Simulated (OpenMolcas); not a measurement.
# Tc⁵⁺ among point charges: CASSCF and CASPT2 levels and susceptibility

Aim: the splitting of the states of Tc⁵⁺ in the field of 6 point charges, its lowest levels with spin-orbit coupling and its magnetic susceptibility.

The numbers are computed with OpenMolcas 26.06 (state-averaged CASSCF and CASPT2, spin-orbit coupling by RASSI with atomic mean-field integrals), except any that are marked as measured or tabulated.

## 1. Starting point

- Species: Tc⁵⁺ (technetium, Z = 43, 38 electrons)
- Basis: ANO-RCC-VDZP [6s5p3d1f], 43 functions
- Scalar Hamiltonian: DKH2, point nucleus
- Inactive shells: 1s 2s 2p 3s 3p 3d 4s 4p
- Active space: 2 electrons in 5 orbitals (4d)
- Some configurations of this space: 4d²
- Orbitals: optimised for each spin and parity, averaged over all roots

The outer shells:

4d2
```
4d [↑ ][↑ ][  ][  ][  ]
```

The ion sits among 6 point charges of -1.36 e arranged as an octahedron (Oh), 2.17 Å from the ion.

The work runs as a chain of OpenMolcas steps in one folder; each step below is one input file. Labels, J, g values, rates, χT and fits are worked out afterwards by a script from the matrices that RASSI stores. The input lists half of the charges; inversion (Group=XYZ) makes the rest.

## 2. Basis and integrals

a.inp

```
&GATEWAY
Coord
1

Tc 0.0 0.0 0.0
Basis=ANO-RCC-VDZP
Group=XYZ
NoMove
AngMom=0.0 0.0 0.0
AMFI
XField
3 Angstrom 0
2.170000 0.000000 0.000000 -1.360000
0.000000 2.170000 0.000000 -1.360000
0.000000 0.000000 2.170000 -1.360000
&SEWARD
```

The run is started by

```
OMP_NUM_THREADS=1 MOLCAS_MEM=1689 MOLCAS_PROJECT=a pymolcas a.inp > a.log
```

The log of the run:

```text
Basis set label: TC.ANO-RCC...6S5P3D1F.

      Electronic valence basis set:
      ------------------
      Associated Effective Charge  43.000000 au
      Associated Actual Charge     43.000000 au
      Nuclear Model: Point charge

      Shell  nPrim  nBasis  Cartesian Spherical Contaminant
         s      21       6        X
         p      18       5        X
         d      13       3                 X
         f       6       1                 X
                  Relativistic Douglas-Kroll-Hess integrals:
                    - DKH order of Hamiltonian: 2
                    - DKH order of Properties : 0
                  Atomic mean-field integrals
```

## 3. CASSCF: triplets of even parity, 10 roots

a.inp

```
&RASSCF
FileOrb=start.orb
Symmetry=1
Spin=3
nActEl=2 0 0
Inactive=9 9
Ras2=5 0
CIRoot=10 10 1
SDav=10
CIMx=300
Iter=120 100
PrWF=0.3
OrbListing=Nothing
MaxOrb=0
>>> COPY $Project.JobIph JOB001
```

start.orb holds the contracted functions of the basis, ordered by shell, or the orbitals of the step before.

The log of the run (excerpt; [...] marks lines left out):

```text
[...]
      Number of active orbitals                  5
[...]
      Spin quantum number                      1.0
[...]
      Active orbitals                            5   0
[...]
      Number of CSFs                            10
      Number of root(s) required                10
[...]
      Convergence after  7 iterations
[...]
      Natural orbitals and occupation numbers for root  1
      sym 1:   0.041098   0.958902   0.958902   0.041098   0.000000
      Natural orbitals and occupation numbers for root  2
      sym 1:   0.958294   0.958294   0.000000   0.041706   0.041706
      Natural orbitals and occupation numbers for root  3
      sym 1:   0.130494   0.869506   0.000000   0.869506   0.130494
::    RASSCF root number  1 Total energy:  -4287.03883214
::    RASSCF root number  2 Total energy:  -4287.03883214
::    RASSCF root number  3 Total energy:  -4287.03883214
[...]
::    RASSCF root number  7 Total energy:  -4287.00848794
::    RASSCF root number  8 Total energy:  -4286.96350747
::    RASSCF root number  9 Total energy:  -4286.96350747
::    RASSCF root number 10 Total energy:  -4286.96350747
```

## 4. Reference wave functions, singlets of even parity, 15 roots

a.inp

```
&RASSCF
FileOrb=start.orb
Symmetry=1
Spin=1
nActEl=2 0 0
Inactive=9 9
Ras2=5 0
CIRoot=15 15 1
SDav=15
CIMx=300
Iter=120 100
PrWF=0.3
OrbListing=Nothing
MaxOrb=0
>>> COPY $Project.JobIph JOB002
```

The log of the run (excerpt; [...] marks lines left out):

```text
[...]
      Number of active orbitals                  5
[...]
      Spin quantum number                      0.0
[...]
      Active orbitals                            5   0
[...]
      Number of CSFs                            15
      Number of root(s) required                15
[...]
      Convergence after  6 iterations
[...]
      Natural orbitals and occupation numbers for root  1
      sym 1:   0.706208   0.186703   0.001569   0.818290   0.287229
      Natural orbitals and occupation numbers for root  2
      sym 1:   0.295350   0.706155   0.293919   0.704575   0.000000
      Natural orbitals and occupation numbers for root  3
      sym 1:   0.726406   0.798986   0.204514   0.000640   0.269454
::    RASSCF root number  1 Total energy:  -4286.97815095
::    RASSCF root number  2 Total energy:  -4286.97815095
::    RASSCF root number  3 Total energy:  -4286.97815095
[...]
::    RASSCF root number 12 Total energy:  -4286.93761965
::    RASSCF root number 13 Total energy:  -4286.93275477
::    RASSCF root number 14 Total energy:  -4286.93275477
::    RASSCF root number 15 Total energy:  -4286.81015720
```

## 5. RASSI: spin-orbit coupling between the states

a.inp

```
&RASSI
NrOfJobIphs=2 10 15
1 2 3 4 5 6 7 8 9 10
1 2 3 4 5 6 7 8 9 10 11 12 13 14 15
IphNames
JOB001
JOB002
EJob
SpinOrbit
DIPRint=1.0
SOCoupling=1000.0
Subsets=2
Property=9
'ANGMOM' 1 'ANGMOM' 2 'ANGMOM' 3 'MLTPL  1' 1 'MLTPL  1' 2 'MLTPL  1' 3
'AMFI' 1 'AMFI' 2 'AMFI' 3
SOProperty=3
'ANGMOM' 1 'ANGMOM' 2 'ANGMOM' 3
```

The log of the run (excerpt; [...] marks lines left out):

```text
SPIN-FREE ENERGIES:
  (Shifted by EMIN (a.u.) =      -4287.0388321353)
 SF State       Relative EMIN(au)   Rel lowest level(eV)    D:o, cm**(-1)      L_eff
     1             0.0000000000        0.0000000000              0.0000         3.0
     2             0.0000000000        0.0000000000              0.0000         3.0
     3             0.0000000000        0.0000000000              0.0000         3.0
     4             0.0138071400        0.3757114189           3030.3170         3.0
     5             0.0138071400        0.3757114189           3030.3170         3.0
     6             0.0138071400        0.3757114189           3030.3170         3.0
     7             0.0303441948        0.8257076050           6659.7810         3.0
    11             0.0606811897        1.6512192911          13317.9817         2.2
    12             0.0606811897        1.6512192911          13317.9817         2.2
    13             0.0606811897        1.6512192911          13317.9817         2.2
[...]
Eigenvalues of complex Hamiltonian:
   -----------------------------------
  (Shifted by EMIN (a.u.) =      -4287.0388321353)
 SO State       Relative EMIN(au)   Rel lowest level(eV)    D:o, cm**(-1)     J-value
     1            -0.0080849041        0.0000000001              0.0000         2.1
     2            -0.0080849041        0.0000000000              0.0000         1.3
     3            -0.0061178344        0.0535266943            431.7219         2.1
     4            -0.0061178344        0.0535266941            431.7219         1.7
     5            -0.0061178344        0.0535266943            431.7219         2.1
     6             0.0018501234        0.2703458725           2180.4865         2.6
     7             0.0018501234        0.2703458725           2180.4865         2.6
     8             0.0018501234        0.2703458726           2180.4865         2.7
     9             0.0074460730        0.4226194181           3408.6555         3.2
    10             0.0107072345        0.5113601425           4124.3977         2.3
    11             0.0107072345        0.5113601423           4124.3977         2.3
[...]
```

Time for these steps: 4.3 s (1 thread, shared host).

States without spin-orbit coupling:

```
state  degeneracy  E (cm-1)  free-ion L (%)
  3T1           3         0          F (99)
  3T2           3      3030         F (100)
  3A2           1      6660         F (100)
  1T2           3     13318          D (93)
   1E           2     14108          D (80)
  3T1           3     16532          P (99)
  1T2           3     20357          G (93)
  1T1           3     21970         G (100)
  1A1           1     22214          G (98)
   1E           2     23281          G (80)
  1A1           1     50188          S (98)
```

With spin-orbit coupling:

```tsv
E (cm-1)	Degeneracy	Label	2S+1
0.0	2	E	3
431.7	3	T2	3
2180	3	T1	3
3409	1	A1	3
4124	3	T2	3
4231	1	A2	3
5468	3	T1	3
5769	2	E	3
8954	3	T2	3
14778	3	T2	1
15302	2	E	1
16947	1	A1	3
17741	3	T1	3
19392	3	T2	3
19521	2	E	3
22290	3	T2	1
23815	3	T1	1
24063	1	A1	1
25232	2	E	1
52187	1	A1	1
```

Powder χT (cm³ K/mol): 0.00 at 2 K, 0.00 at 5 K, 0.00 at 10 K, 0.01 at 20 K, 0.02 at 50 K, 0.04 at 100 K, 0.07 at 150 K, 0.09 at 200 K, 0.12 at 250 K, 0.15 at 300 K.

A ligand-field fit to the states below 45000 cm-1 gives 10Dq = 3662 cm-1, B = 940 cm-1 and C = 3826 cm-1 (C/B = 4.07), with a deviation of 19 cm-1.

Orbitals of the lowest block (energies include the constant potential of the surroundings):

```
shell     space  energy (hartree)  mean occupation  ⟨r²⟩ (bohr²)
   1s  inactive         -777.8319            2.000       0.00155
   2s  inactive         -114.2845            2.000        0.0262
   2p  inactive         -102.1520            6.000        0.0207
   3s  inactive          -21.5217            2.000         0.195
   3p  inactive          -17.4206            6.000         0.199
   3d  inactive          -10.7606           10.000         0.189
   4s  inactive           -3.6179            2.000          1.25
   4p  inactive           -2.3331            6.000          1.45
   4d      RAS2                              2.000          2.32
```

## 6. CASPT2: IPEA 0.25, imaginary shift 0.1 (closed shells correlated: 4s 4p)

a.inp

```
>>> COPY JOB001 $Project.JobIph
&CASPT2
Multistate=10 1 2 3 4 5 6 7 8 9 10
NoMult
Frozen=8 6
IPEA=0.25
Imaginary=0.1
MaxIter=60
WThr=0.0 0.3 0.05
PrWF=0.5
NoMix
>>> COPY JOB002 $Project.JobIph
&CASPT2
Multistate=15 1 2 3 4 5 6 7 8 9 10 11 12 13 14 15
NoMult
Frozen=8 6
IPEA=0.25
Imaginary=0.1
MaxIter=60
WThr=0.0 0.3 0.05
PrWF=0.5
NoMix
```

The log of the run:

```text
Orbital specifications:
      -----------------------

      Symmetry species                           1   2
                                                ag  au
      Frozen orbitals                            8   6
      Inactive orbitals                          1   3
      Active orbitals                            5   0
      Secondary orbitals                         7  13
      Deleted orbitals                           0   0
      Number of basis functions                 21  22
Type of calculation                        SS-CASPT2
      Fock operator                              state-specific
      IPEA shift                                 0.25
      Real shift                                 0.00
      Imaginary shift                            0.10
      The input orbitals will be transformed to quasi-canonical
Reference energy:       -4287.0388321353
      E2 (Non-variational):      -0.1678695341
      Shift correction:          -0.0000738595
      E2 (Variational):          -0.1679433936
      Total energy:           -4287.2067755290
      Residual norm:              0.0000001200
      Reference weight:           0.96683
      Contributions to the CASPT2 correlation energy
      Active & Virtual Only:         -0.0031227342
      One Inactive Excited:          -0.0624955524
      Two Inactive Excited:          -0.1022512476
Reference energy:       -4287.0388321353
      E2 (Non-variational):      -0.1678758254
      Shift correction:          -0.0000738703
      E2 (Variational):          -0.1679496957
      Total energy:           -4287.2067818310
      Residual norm:              0.0000001202
      Reference weight:           0.96683
      Contributions to the CASPT2 correlation energy
      Active & Virtual Only:         -0.0031233645
      One Inactive Excited:          -0.0624992606
      Two Inactive Excited:          -0.1022532003
::    CASPT2 Root  1     Total energy:  -4287.20677553
::    CASPT2 Root  2     Total energy:  -4287.20678183
::    CASPT2 Root  3     Total energy:  -4287.20781533
::    CASPT2 Root  4     Total energy:  -4287.19270150
::    CASPT2 Root  5     Total energy:  -4287.19323946
::    CASPT2 Root  6     Total energy:  -4287.19326249
::    CASPT2 Root  7     Total energy:  -4287.17565761
::    CASPT2 Root  8     Total energy:  -4287.14197189
::    CASPT2 Root  9     Total energy:  -4287.14206084
::    CASPT2 Root 10     Total energy:  -4287.14206124
Orbital specifications:
      -----------------------

      Symmetry species                           1   2
                                                ag  au
      Frozen orbitals                            8   6
      Inactive orbitals                          1   3
      Active orbitals                            5   0
      Secondary orbitals                         7  13
      Deleted orbitals                           0   0
      Number of basis functions                 21  22
Type of calculation                        SS-CASPT2
      Fock operator                              state-specific
      IPEA shift                                 0.25
      Real shift                                 0.00
      Imaginary shift                            0.10
      The input orbitals will be transformed to quasi-canonical
Reference energy:       -4286.9781509456
      E2 (Non-variational):      -0.1783711020
      Shift correction:          -0.0000996840
      E2 (Variational):          -0.1784707860
      Total energy:           -4287.1566217316
      Residual norm:              0.0000001951
      Reference weight:           0.96283
      Contributions to the CASPT2 correlation energy
      Active & Virtual Only:         -0.0086283672
      One Inactive Excited:          -0.0621275476
      Two Inactive Excited:          -0.1076151872
Reference energy:       -4286.9781509456
      E2 (Non-variational):      -0.1788756250
      Shift correction:          -0.0000973253
      E2 (Variational):          -0.1789729503
      Total energy:           -4287.1571238959
      Residual norm:              0.0000002778
      Reference weight:           0.96272
      Contributions to the CASPT2 correlation energy
      Active & Virtual Only:         -0.0086724681
      One Inactive Excited:          -0.0624188466
      Two Inactive Excited:          -0.1077843104
::    CASPT2 Root  1     Total energy:  -4287.15662173
::    CASPT2 Root  2     Total energy:  -4287.15712390
::    CASPT2 Root  3     Total energy:  -4287.15667757
::    CASPT2 Root  4     Total energy:  -4287.15180772
::    CASPT2 Root  5     Total energy:  -4287.15183883
::    CASPT2 Root  6     Total energy:  -4287.12369580
::    CASPT2 Root  7     Total energy:  -4287.12383612
::    CASPT2 Root  8     Total energy:  -4287.12380081
::    CASPT2 Root  9     Total energy:  -4287.11368446
::    CASPT2 Root 10     Total energy:  -4287.11517154
::    CASPT2 Root 11     Total energy:  -4287.11516931
::    CASPT2 Root 12     Total energy:  -4287.11610710
::    CASPT2 Root 13     Total energy:  -4287.10895835
::    CASPT2 Root 14     Total energy:  -4287.10885127
::    CASPT2 Root 15     Total energy:  -4287.00607069
```

This run: 1.4 s of run time, 1 thread, shared host.

SS-CASPT2: lowest energy less the reference's lowest, -0.1683 hartree; reference weights 0.958 to 0.967.

Spin-free states, with their symmetry labels:

| state | degeneracy | E (cm-1) | free-ion L (%) |
| --- | --- | --- | --- |
| 3T1 | 3 | 0 | F (99) |
| 3T2 | 3 | 3085 | F (100) |
| 3A2 | 1 | 6906 | F (100) |
| 1T2 | 3 | 11043 | D (93) |
| 1E | 2 | 12137 | D (80) |
| 3T1 | 3 | 14286 | P (99) |
| 1T2 | 3 | 18292 | G (93) |
| 1A1 | 1 | 19976 | G (98) |
| 1T1 | 3 | 20290 | G (100) |
| 1E | 2 | 21557 | G (80) |
| 1A1 | 1 | 44126 | S (98) |

With spin-orbit coupling:

```tsv
E (cm-1)	Degeneracy	Label	2S+1
0	2	E	3
430	3	T2	3
2200	3	T1	3
3420	1	A1	3
4180	3	T2	3
4300	1	A2	3
5530	3	T1	3
5820	2	E	3
9170	3	T2	3
12580	3	T2	1
13320	2	E	1
14690	1	A1	3
15510	3	T1	3
17170	3	T2	3
17350	2	E	3
20260	3	T2	1
21850	1	A1	1
22160	3	T1	1
23520	2	E	1
46170	1	A1	1
```

Powder χT (cm³ K/mol): 0.00 at 2 K, 0.00 at 5 K, 0.00 at 10 K, 0.01 at 20 K, 0.02 at 50 K, 0.04 at 100 K, 0.07 at 150 K, 0.09 at 200 K, 0.12 at 250 K, 0.15 at 300 K.

A ligand-field fit to the states below 45000 cm-1 gives 10Dq = 4110 cm-1, B = 808 cm-1 and C = 3391 cm-1 (C/B = 4.20), with a deviation of 352 cm-1.

## 7. The methods side by side

A. CASSCF
B. SS-CASPT2, IPEA 0.25, imaginary shift 0.1 (closed shells correlated: 4s 4p)

```
method  ground state  first state of that spin (cm-1)  first gap with spin-orbit (cm-1)  χT at 300 K
     A           3T1                         3T2 3030                             431.7         0.15
     B           3T1                         3T2 3085                             429.0         0.15
```

## 8. Outcome

| quantity | value |
| --- | --- |
| method | SS-CASPT2, IPEA 0.25, imaginary shift 0.1 (closed shells correlated: 4s 4p) |
| spin-free ground state | 3T1, 3-fold in its orbital part |
| first state of the same spin within the active space | 3T2 at 3090 cm⁻¹ |
| lowest level | 2-fold E, g = 0.00, 0.00, 0.00 |
| next level | 429.0 cm⁻¹ |
| χT at 300 K | 0.15 cm³ K/mol |
| effective moment at 300 K | 1.11 μB |

Cost by method:

| method | time of its own steps | time with the reference |
| --- | --- | --- |
| A. CASSCF | 4.3 s | 4.3 s |
| B. SS-CASPT2, IPEA 0.25, imaginary shift 0.1, +4s 4p | 1.4 s | 5.7 s |

Times are of one thread on a shared host.

What this shows: The spin-free ground state (3T1) comes to 99 % from free-ion F terms and keeps the highest spin of the shell. χT at 300 K is 0.15, against 1.00 cm³ K/mol for the spin alone, so spin-orbit coupling lowers it. A ligand-field fit to the states below 45000 cm-1 gives 10Dq = 4110 cm-1, B = 808 cm-1 and C = 3391 cm-1 (C/B = 4.20), with a deviation of 352 cm-1. CASPT2 does not keep the components of a term degenerate, and the means are used. The field of point charges can differ much from that of real complexes. Point charges carry no covalency, so the field is a model and not that of real ligands.

Timing: of two timed runs behind this, the shorter took 1.4 s of wall time and the longer 4.3 s, on one thread (processor not recorded).
